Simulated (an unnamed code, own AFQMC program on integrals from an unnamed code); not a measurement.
# GaB₂H (singlet): quantum Monte Carlo beside coupled cluster at scale of all distances = 2.360, cc-pVDZ

Aim: compute GaB₂H (singlet) with auxiliary-field quantum Monte Carlo on the same integrals as coupled cluster, and set the energies side by side.

The runs use the unnamed code, Gaussian basis, and an in-house AFQMC program on its integrals; all values are calculated; cc-pVDZ, frozen cores.

The runs, in order: PBE (unrestricted); r2SCAN (unrestricted); PBE0 (unrestricted); B3LYP (unrestricted); wB97M-V (unrestricted); B2PLYP (unrestricted); CCSD(T) on RHF; CCSDT(Q) on RHF; Phaseless AFQMC, CISD trial on RHF; UHF; CCSD(T) on UHF; CCSDT(Q) on UHF; Phaseless AFQMC, CISD trial on UHF.

15 further runs of the same task are left out: 4 that didn't finish, 11 set aside as unsound or not needed. Runs told in other sessions of the task aren't counted.

## 1. The geometry

The geometry derives from a PBE0/def2-TZVP stationary point (not a proven minimum). All distances are scaled together. No spin-orbit coupling is included. The filled d shell of Ga may be among the frozen orbitals whatever the setting's name suggests.

4 atoms, charge 0, spin multiplicity 1.

Atoms are counted from 1 here; the program's logs count them from 0.

No contacts short enough for the rule that draws bonds.

## 2. PBE (unrestricted)

in.yaml reads:

```yaml
crystal:
  periodic: [false, false, false]
  atoms:
    - {symbol: B, position_ang: [0.000000, -1.791773, 3.442644]}
    - {symbol: B, position_ang: [0.000000, 1.791773, 3.442644]}
    - {symbol: Ga, position_ang: [0.000000, 0.000000, -1.000297]}
    - {symbol: H, position_ang: [0.000000, 0.000000, -4.656154]}
basis:
  gaussian: {orbitals: cc-pVDZ}
magnetization: {spin_polarized: true, initial_magnetization: 0}
hamiltonian: {xc: {name: PBE}}
output: {orbitals: {seedname: orbitals}}
```

The run is started by

```bash
> dft run in.yaml --threads 1 --pin off --events-out ev --progress --plain --max-ram 1382MiB
```

Output, shortened:

```text
Functional definition: PBE
  name "PBE"
  cite "Perdew, Burke & Ernzerhof, Phys. Rev. Lett. 77, 3865 (1996) doi:10.1103/PhysRevLett.77.3865"
  parent pbe
[...]
744 factors; their error is unknown
[...]
mean field -53721.54775671 eV, -1974.2304662860 hartree, gradient 5.2e-6 eV, S^2 1.610877; 27 other end points of the search recorded, 0 dependent functions left out
reference -53721.54780646 eV, -1974.2304681145 hartree; 21, 21 occupied and 39, 39 virtual orbitals, 744 factors
Total energy: -53721.54780646 eV, -1974.2304681145 hartree
```

It took 25 s on 1 thread of AMD EPYC 9R45 (Zen 5), shared host.

From the report: ⟨S²⟩ of the determinant 1.611 (pure singlet: 0.00). The determinant of PBE (⟨S²⟩ 1.61) is far from a pure spin state, so its energy mixes those of several spin states; that is harmless only where they are near-degenerate.

## 3. r2SCAN (unrestricted)

in.yaml: that of step 2 with these lines changed.

```diff
@@ -10,3 +10,2 @@
 magnetization: {spin_polarized: true, initial_magnetization: 0}
-hamiltonian: {xc: {name: PBE}}
-output: {orbitals: {seedname: orbitals}}
+hamiltonian: {xc: {name: r2SCAN}}
```

The command is unchanged.

Output, shortened:

```text
Functional definition: r2SCAN
  name "r2SCAN"
  cite "Furness, Kaplan, Ning, Perdew & Sun, J. Phys. Chem. Lett. 11, 8208 (2020) doi:10.1021/acs.jpclett.0c02405"
  cite "Furness, Kaplan, Ning, Perdew & Sun, J. Phys. Chem. Lett. 11, 9248 (2020) doi:10.1021/acs.jpclett.0c03077"
  parent r2scan
[...]
744 factors; their error is unknown
[...]
mean field -53730.25283459 eV, -1974.5503719977 hartree, gradient 9.4e-6 eV, S^2 1.753207; 27 other end points of the search recorded, 0 dependent functions left out
reference -53730.25285235 eV, -1974.5503726504 hartree; 21, 21 occupied and 39, 39 virtual orbitals, 744 factors
Total energy: -53730.25285235 eV, -1974.5503726504 hartree
```

It took 51 s on 1 thread of AMD EPYC 9R45 (Zen 5), shared host.

From the report: ⟨S²⟩ of the determinant 1.753 (pure singlet: 0.00). The determinant of r2SCAN (⟨S²⟩ 1.75) is far from a pure spin state, so its energy mixes those of several spin states; that is harmless only where they are near-degenerate.

## 4. PBE0 (unrestricted)

in.yaml: that of step 3 with these lines changed.

```diff
@@ -10,2 +10,3 @@
 magnetization: {spin_polarized: true, initial_magnetization: 0}
-hamiltonian: {xc: {name: r2SCAN}}
+hamiltonian: {xc: {name: PBE0}}
+output: {orbitals: {seedname: orbitals}}
```

Launched as before.

Output, shortened:

```text
Functional definition: PBE0
  name "PBE0"
  cite "Adamo & Barone, J. Chem. Phys. 110, 6158 (1999) doi:10.1063/1.478522"
  cite "Perdew, Burke & Ernzerhof, Phys. Rev. Lett. 77, 3865 (1996) doi:10.1103/PhysRevLett.77.3865"
  parent pbe
[...]
634 factors; integrals over basis functions are off by at most 3.4e-4 eV
[...]
mean field -53722.67284721 eV, -1974.2718125993 hartree, gradient 6.8e-6 eV, S^2 1.766480; 28 other end points of the search recorded, 0 dependent functions left out
reference -53722.67288604 eV, -1974.2718140265 hartree; 21, 21 occupied and 39, 39 virtual orbitals, 634 factors
Total energy: -53722.67288604 eV, -1974.2718140265 hartree
```

Wall time 24 s (1 thread of AMD EPYC 9R45 (Zen 5), shared host).

From the report: ⟨S²⟩ of the determinant 1.766 (pure singlet: 0.00). The determinant of PBE0 (⟨S²⟩ 1.77) is far from a pure spin state, so its energy mixes those of several spin states; that is harmless only where they are near-degenerate.

## 5. B3LYP (unrestricted)

in.yaml: that of step 4 with these lines changed.

```diff
@@ -10,3 +10,2 @@
 magnetization: {spin_polarized: true, initial_magnetization: 0}
-hamiltonian: {xc: {name: PBE0}}
-output: {orbitals: {seedname: orbitals}}
+hamiltonian: {xc: {name: B3LYP}}
```

The command is unchanged.

Output, shortened:

```text
Functional definition: B3LYP
  name "B3LYP"
  cite "Stephens, Devlin, Chabalowski & Frisch, J. Phys. Chem. 98, 11623 (1994) doi:10.1021/j100096a001"
  cite "Becke, Phys. Rev. A 38, 3098 (1988) doi:10.1103/PhysRevA.38.3098"
  cite "Lee, Yang & Parr, Phys. Rev. B 37, 785 (1988) doi:10.1103/PhysRevB.37.785"
  cite "Vosko, Wilk & Nusair, Can. J. Phys. 58, 1200 (1980) doi:10.1139/p80-159"
[...]
634 factors; integrals over basis functions are off by at most 3.4e-4 eV
[...]
mean field -53733.68416664 eV, -1974.6764711249 hartree, gradient 5.8e-6 eV, S^2 1.643582; 29 other end points of the search recorded, 0 dependent functions left out
reference -53733.68448394 eV, -1974.6764827853 hartree; 21, 21 occupied and 39, 39 virtual orbitals, 634 factors
Total energy: -53733.68448394 eV, -1974.6764827853 hartree
```

It took 24 s on 1 thread of AMD EPYC 9R45 (Zen 5), shared host.

From the report: ⟨S²⟩ of the determinant 1.644 (pure singlet: 0.00). The determinant of B3LYP (⟨S²⟩ 1.64) is far from a pure spin state, so its energy mixes those of several spin states; that is harmless only where they are near-degenerate.

## 6. wB97M-V (unrestricted)

in.yaml: that of step 5 with these lines changed.

```diff
@@ -10,2 +10,3 @@
 magnetization: {spin_polarized: true, initial_magnetization: 0}
-hamiltonian: {xc: {name: B3LYP}}
+hamiltonian: {xc: {name: wB97M-V}}
+output: {orbitals: {seedname: orbitals}}
```

Launched as before.

Output, shortened:

```text
Functional definition: wB97M-V
  name "wB97M-V"
  cite "Mardirossian & Head-Gordon, J. Chem. Phys. 144, 214110 (2016) doi:10.1063/1.4952647"
  cite "Becke, J. Chem. Phys. 107, 8554 (1997) doi:10.1063/1.475007"
  cite "Vydrov & Van Voorhis, J. Chem. Phys. 133, 244103 (2010) doi:10.1063/1.3521275"
  # Of w^i u^j: cxij and so on, Table III.
[...]
  gx(w, u) = 1 - cx + cx01*u + cx10*w
  gss(w, u) = css00 + css04*u^4 + css10*w + css20*w^2 + css43*w^4*u^3
  gos(w, u) = cos00 + cos10*w + (cos20 + cos21*u)*w^2 + (cos60 + cos61*u)*w^6
[...]
      + integral(e_c_pw_mod_opposite_spin*gos(b97_w_opposite, b97_u_opposite)) + vv10(b, c)
634 factors; integrals over basis functions are off by at most 3.4e-4 eV
194 factors; integrals over basis functions are off by at most 7.1e-5 eV
[...]
mean field -53728.15619363 eV, -1974.4733218636 hartree, gradient 8.4e-6 eV, S^2 1.790149; 16 other end points of the search recorded, 0 dependent functions left out
reference -53728.15624537 eV, -1974.4733237650 hartree; 21, 21 occupied and 39, 39 virtual orbitals, 634 factors
Total energy: -53728.15624537 eV, -1974.4733237650 hartree
```

Run time: 53 s. Hardware: 1 thread of AMD EPYC 9R45 (Zen 5), shared host; peak memory 0.29 GiB.

From the report: ⟨S²⟩ of the determinant 1.790 (pure singlet: 0.00). The determinant of wB97M-V (⟨S²⟩ 1.79) is far from a pure spin state, so its energy mixes those of several spin states; that is harmless only where they are near-degenerate.

## 7. B2PLYP (unrestricted)

in.yaml: that of step 6 with these lines changed.

```diff
@@ -10,3 +10,3 @@
 magnetization: {spin_polarized: true, initial_magnetization: 0}
-hamiltonian: {xc: {name: wB97M-V}}
-output: {orbitals: {seedname: orbitals}}
+hamiltonian: {xc: {name: B2PLYP}}
+correlation: {electrons: outside_noble_gas}
```

Same command.

Output, shortened:

```text
Functional definition: B2PLYP
  name "B2PLYP"
  cite "Grimme, J. Chem. Phys. 124, 034108 (2006) doi:10.1063/1.2148954"
  cite "Becke, Phys. Rev. A 38, 3098 (1988) doi:10.1103/PhysRevA.38.3098"
  cite "Lee, Yang & Parr, Phys. Rev. B 37, 785 (1988) doi:10.1103/PhysRevB.37.785"
[...]
634 factors; integrals over basis functions are off by at most 3.4e-4 eV
[...]
mean field -53717.91602869 eV, -1974.0970027430 hartree, gradient 1.0e-9 eV, S^2 1.838196; 20 other end points of the search recorded, 0 dependent functions left out
16 core orbitals not correlated: weight in the atoms' cores, before any rotation towards them, 1.000 or more for the frozen orbitals, at most 0.000 for the correlated occupied ones
reference -53717.91623122 eV, -1974.0970101859 hartree; 5, 5 occupied and 39, 39 virtual orbitals, 634 factors
second order -3.90184328 eV of doubles, -0.00000000 eV of singles
Total energy: -53718.96972890 eV, -1974.1357255118 hartree
```

Wall time 27 s (1 thread of AMD EPYC 9R45 (Zen 5), shared host).

From the report: ⟨S²⟩ of the determinant 1.838 (pure singlet: 0.00). The determinant of B2PLYP (⟨S²⟩ 1.84) is far from a pure spin state, so its energy mixes those of several spin states; that is harmless only where they are near-degenerate.

## 8. CCSD(T) on RHF

in.yaml: that of step 7 with these lines changed.

```diff
@@ -9,4 +9,3 @@
   gaussian: {orbitals: cc-pVDZ}
-magnetization: {spin_polarized: true, initial_magnetization: 0}
-hamiltonian: {xc: {name: B2PLYP}}
-correlation: {electrons: outside_noble_gas}
+magnetization: {spin_polarized: false}
+correlation: {method: ccsd_t, electrons: outside_noble_gas, hamiltonian_folder: ham}
```

Same command.

Output, shortened:

```text
Functional definition: HF
  name "HF"
  cite "Fock, Z. Phys. 61, 126 (1930) doi:10.1007/BF01340294"
  parent pbe
[...]
634 factors; integrals over basis functions are off by at most 3.4e-4 eV
[...]
mean field -53677.55190384 eV, -1972.6136485147 hartree, gradient 3.1e-6 eV, S^2 0.000000; 16 other end points of the search recorded, 0 dependent functions left out; unrestricted orbitals would lower it
[...]
determinant -53677.55190384 eV, -1972.6136485147 hartree, with singles and doubles -53685.19312535 eV, -1972.8944582259 hartree
determinant -53676.41357909 eV, -1972.5718158517 hartree, with singles and doubles -53684.70960331 eV, -1972.8766891185 hartree
determinant -53676.26713619 eV, -1972.5664341745 hartree, with singles and doubles -53684.32751752 eV, -1972.8626477246 hartree
determinant -53675.37010315 eV, -1972.5334688183 hartree, with singles and doubles -53683.91227930 eV, -1972.8473880016 hartree
[...]
determinant -53676.26713619 eV, -1972.5664341745 hartree, with singles and doubles -53684.32751755 eV, -1972.8626477258 hartree
determinant -53676.26713619 eV, -1972.5664341745 hartree, with singles and doubles -53685.35780054 eV, -1972.9005099274 hartree
unrestricted determinant -53681.40093339 eV, -1972.7550977417 hartree, S^2 1.9822
16 core orbitals not correlated: weight in the atoms' cores, before any rotation towards them, 1.000 or more for the frozen orbitals, at most 0.000 for the correlated occupied ones
reference -53677.55190384 eV, -1972.6136485147 hartree; 5, 5 occupied and 39, 39 virtual orbitals, 634 factors
second order -5.03744985 eV of doubles, -0.00000000 eV of singles
cycle   1  -6.02440887 eV  change    -1.5e0 eV  update   2.0e-1
[...]
cycle  28  -8.05192805 eV  change    2.0e-6 eV  update   5.3e-6
perturbative correction -0.60172522 eV, -0.0221129938 hartree
WARN: these amplitudes may be one of several solutions (largest doubles amplitude 0.43, level shift 1.63 eV)
Total energy: -53686.20555711 eV, -1972.9316644068 hartree
```

Wall time 19 s (1 thread of AMD EPYC 9R45 (Zen 5), shared host).

From the report: correlation -8.6537 eV; T1 0.099; largest double amplitude 0.43. The report flags that the cluster equations may have other roots.

This run also writes the integrals to the folder ham.

## 9. CCSDT(Q) on RHF

in.yaml: that of step 8 with these lines changed.

```diff
@@ -10,2 +10,2 @@
 magnetization: {spin_polarized: false}
-correlation: {method: ccsd_t, electrons: outside_noble_gas, hamiltonian_folder: ham}
+correlation: {method: ccsdt_q, electrons: outside_noble_gas}
```

Launched as before.

Output, shortened:

```text
Functional definition: HF
  name "HF"
  cite "Fock, Z. Phys. 61, 126 (1930) doi:10.1007/BF01340294"
  parent pbe
[...]
1111 factors; integrals over basis functions are off by at most 2.0e-7 eV
[...]
mean field -53677.55187634 eV, -1972.6136475042 hartree, gradient 1.8e-6 eV, S^2 0.000000; 15 other end points of the search recorded, 0 dependent functions left out; unrestricted orbitals would lower it
[...]
determinant -53677.55187634 eV, -1972.6136475042 hartree, with singles and doubles -53685.19310287 eV, -1972.8944573997 hartree
determinant -53676.41352379 eV, -1972.5718138196 hartree, with singles and doubles -53684.70953740 eV, -1972.8766866964 hartree
determinant -53676.26706676 eV, -1972.5664316229 hartree, with singles and doubles -53684.32752362 eV, -1972.8626479489 hartree
determinant -53675.37000052 eV, -1972.5334650465 hartree, with singles and doubles -53683.91228157 eV, -1972.8473880852 hartree
[...]
determinant -53677.55187634 eV, -1972.6136475042 hartree, with singles and doubles -53685.60382906 eV, -1972.9095513086 hartree
determinant -53676.41352379 eV, -1972.5718138196 hartree, with singles and doubles -53685.27283329 eV, -1972.8973874386 hartree
unrestricted determinant -53681.40097458 eV, -1972.7550992554 hartree, S^2 1.9822
16 core orbitals not correlated: weight in the atoms' cores, before any rotation towards them, 1.000 or more for the frozen orbitals, at most 0.000 for the correlated occupied ones
reference -53677.55187634 eV, -1972.6136475042 hartree; 5, 5 occupied and 39, 39 virtual orbitals, 1111 factors
second order -5.03754212 eV of doubles, -0.00000000 eV of singles
cycle   1  -6.02439298 eV  change    -1.5e0 eV  update   2.0e-1
[...]
cycle  92  -8.62502318 eV  change   -3.2e-8 eV  update   9.5e-7
perturbative correction -0.03120171 eV, -0.0011466416 hartree
WARN: these amplitudes may be one of several solutions (largest doubles amplitude 0.49, level shift 1.63 eV)
Total energy: -53686.20810123 eV, -1972.9317579013 hartree
```

Wall time 47 s (1 thread of AMD EPYC 9R45 (Zen 5), shared host); peak memory 0.37 GiB.

From the report: correlation -8.6562 eV; T1 0.109; largest double amplitude 0.49. The report flags that the cluster equations may have other roots.

## 10. Phaseless AFQMC, CISD trial on RHF

It reads the integrals that the CCSD(T) run on this determinant wrote.

The run is started by

```bash
> afqmc ham --method phaseless --trial cisd --walkers 60 --populations 1 --least-time 40 --time-step 0.005 --steps-per-block 50 --equilibration-blocks 40 --max-blocks 300 --target-error 0.00076 --factor-cut 1e-05 --seed 9336 --release-times 0.24,0.51,0.99,1.62,2.4 --release-step 0.03 --release-every 4 --taylor-order 6
```

Output:

```text
orbitals 44  electrons 5 5  factors 275 of 634
reference energy -1972.61364851 Eh
CCSD correlation -0.29590282 Eh in 26 cycles, weight of the determinant in the CISD state 0.5107
energy of the start -1972.909551 Eh
 block  time / (1/Eh)  mean weight  energy / Eh
     1     0.250  1.0003  -1972.898850
     2     0.500  1.0007  -1972.894535
     3     0.750  0.9998  -1972.892724
     4     1.000  1.0008  -1972.894271
     5     1.250  1.0004  -1972.896266
     6     1.500  0.9998  -1972.897963
     7     1.750  1.0008  -1972.901868
     8     2.000  0.9986  -1972.897993
     9     2.250  0.9992  -1972.901611
    10     2.500  1.0004  -1972.902632
    17     4.250  0.9989  -1972.912286
    25     6.250  0.9988  -1972.920426
    33     8.250  0.9986  -1972.917934
    41    10.250  1.0001  -1972.947255
    49    12.250  1.0013  -1972.896025
    57    14.250  1.0005  -1972.919018
    65    16.250  1.0003  -1972.910361
    73    18.250  0.9894  -1972.896713
    81    20.250  0.9991  -1972.905593
    89    22.250  0.9996  -1972.898259
    97    24.250  1.0036  -1972.903238
   105    26.250  1.0001  -1972.916873
   113    28.250  1.0012  -1972.910471
   121    30.250  1.0021  -1972.898124
   129    32.250  1.0017  -1972.891263
   137    34.250  1.0016  -1973.005260
   145    36.250  0.9998  -1972.909150
   153    38.250  0.9951  -1972.905609
   161    40.250  1.0038  -1972.906394
   169    42.250  1.0009  -1972.910764
   177    44.250  1.0001  -1972.882065
   185    46.250  1.0030  -1972.909907
   193    48.250  0.9981  -1972.936759
   201    50.250  0.9993  -1972.908510
   209    52.250  0.9995  -1972.900607
   217    54.250  1.0014  -1972.913122
   225    56.250  1.0007  -1972.918468
   233    58.250  0.9999  -1972.906652
   241    60.250  1.0021  -1972.906062
   249    62.250  1.0002  -1972.915445
   257    64.250  0.9999  -1972.914195
   265    66.250  0.9998  -1972.930476
   273    68.250  0.9837  -1972.899945
   281    70.250  1.0006  -1972.893351
   289    72.250  0.9989  -1972.899221
   297    74.250  1.0022  -1972.904809
   305    76.250  0.9998  -1972.902330
   313    78.250  1.0006  -1972.896077
   321    80.250  0.9990  -1972.882685
   329    82.250  0.9996  -1972.894956
   337    84.250  0.9979  -1972.900613
blocks merged  error / Eh  count
     1  0.000867  300
     2  0.001138  150
     4  0.001344  75
     8  0.001543  37
    16  0.001921  18
    32  0.002197  9
released: time / (1/Eh)  energy / Eh  error  mean overlap
  0.24  -1972.909439  0.002068  0.9911
  0.51  -1972.912402  0.002430  0.9847
  0.99  -1972.914022  0.002794  1.0193
  1.62  -1972.920058  0.006352  0.9620
  2.40  -1972.915158  0.005756  0.9959
energy -1972.906555 +/- 0.001921 Eh
```

Hardware: 1 thread of AMD EPYC 9R45 (Zen 5), shared host.

Energy -53685.5223 ± 0.0523 eV. Caveats: constraint bias not in the error; error above the target; other roots.

## 11. UHF

in.yaml: that of step 9 with these lines changed.

```diff
@@ -9,3 +9,4 @@
   gaussian: {orbitals: cc-pVDZ}
-magnetization: {spin_polarized: false}
-correlation: {method: ccsdt_q, electrons: outside_noble_gas}
+magnetization: {spin_polarized: true, initial_magnetization: 0}
+hamiltonian: {xc: hf}
+output: {orbitals: {seedname: orbitals}}
```

The run is started by

```bash
> dft run in.yaml --threads 1 --pin off --events-out ev --progress --plain --max-ram 1382MiB
```

Output, shortened:

```text
Functional definition: HF
  name "HF"
  cite "Fock, Z. Phys. 61, 126 (1930) doi:10.1007/BF01340294"
  parent pbe
[...]
634 factors; integrals over basis functions are off by at most 3.4e-4 eV
[...]
mean field -53681.40093339 eV, -1972.7550977417 hartree, gradient 1.3e-6 eV, S^2 1.982206; 20 other end points of the search recorded, 0 dependent functions left out
reference -53681.40093339 eV, -1972.7550977417 hartree; 21, 21 occupied and 39, 39 virtual orbitals, 634 factors
Total energy: -53681.40093339 eV, -1972.7550977417 hartree
```

Run time: 12 s. Hardware: 1 thread of AMD EPYC 9R45 (Zen 5), shared host.

From the report: ⟨S²⟩ of the determinant 1.982 (pure singlet: 0.00). The determinant of HF (⟨S²⟩ 1.98) is far from a pure spin state, so its energy mixes those of several spin states; that is harmless only where they are near-degenerate.

## 12. CCSD(T) on UHF

in.yaml: that of step 11 with these lines changed.

```diff
@@ -10,3 +10,2 @@
 magnetization: {spin_polarized: true, initial_magnetization: 0}
-hamiltonian: {xc: hf}
-output: {orbitals: {seedname: orbitals}}
+correlation: {method: ccsd_t, electrons: outside_noble_gas, hamiltonian_folder: ham}
```

The command is unchanged.

Output, shortened:

```text
Functional definition: HF
  name "HF"
  cite "Fock, Z. Phys. 61, 126 (1930) doi:10.1007/BF01340294"
  parent pbe
[...]
634 factors; integrals over basis functions are off by at most 3.4e-4 eV
[...]
mean field -53681.40093339 eV, -1972.7550977417 hartree, gradient 2.4e-9 eV, S^2 1.982206; 85 other end points of the search recorded, 0 dependent functions left out
determinant -53681.40093339 eV, -1972.7550977417 hartree, with singles and doubles -53685.87069434 eV, -1972.9193584267 hartree
determinant -53681.39938008 eV, -1972.7550406587 hartree, with singles and doubles -53685.86990671 eV, -1972.9193294819 hartree
determinant -53681.39641984 eV, -1972.7549318718 hartree, with singles and doubles -53685.86625497 eV, -1972.9191952830 hartree
determinant -53681.38084307 eV, -1972.7543594359 hartree, with singles and doubles -53685.84013830 eV, -1972.9182355132 hartree
[...]
determinant -53679.82678792 eV, -1972.6972489627 hartree, with singles and doubles -53685.81300597 eV, -1972.9172384184 hartree
determinant -53679.06077983 eV, -1972.6690986846 hartree, with singles and doubles -53685.51874543 eV, -1972.9064245431 hartree
determinant -53679.04883900 eV, -1972.6686598673 hartree, with singles and doubles -53685.50977921 eV, -1972.9060950406 hartree
determinant -53677.55190384 eV, -1972.6136485147 hartree, with singles and doubles -53685.19312529 eV, -1972.8944582237 hartree
16 core orbitals not correlated: weight in the atoms' cores, before any rotation towards them, 1.000 or more for the frozen orbitals, at most 0.000 for the correlated occupied ones
reference -53681.40093339 eV, -1972.7550977417 hartree; 5, 5 occupied and 39, 39 virtual orbitals, 634 factors
second order -2.84355621 eV of doubles, -0.00000000 eV of singles
cycle   1  -4.50049089 eV  change   -1.6e-6 eV  update   9.5e-6
perturbative correction -0.08622315 eV, -0.0031686424 hartree
Total energy: -53685.98764743 eV, -1972.9236563738 hartree
```

Run time: 2.5 min. Hardware: 1 thread of AMD EPYC 9R45 (Zen 5), shared host.

From the report: ⟨S²⟩ of the determinant 1.982 (pure singlet: 0.00); correlation -4.5867 eV; T1 0.034; largest double amplitude 0.13. The determinant of CCSD(T) (⟨S²⟩ 1.98) is far from a pure spin state, so its energy mixes those of several spin states; high orders of coupled cluster remove much of that, low ones don't.

This run also writes the integrals to the folder ham.

(Part 1 of 2 ends here.)
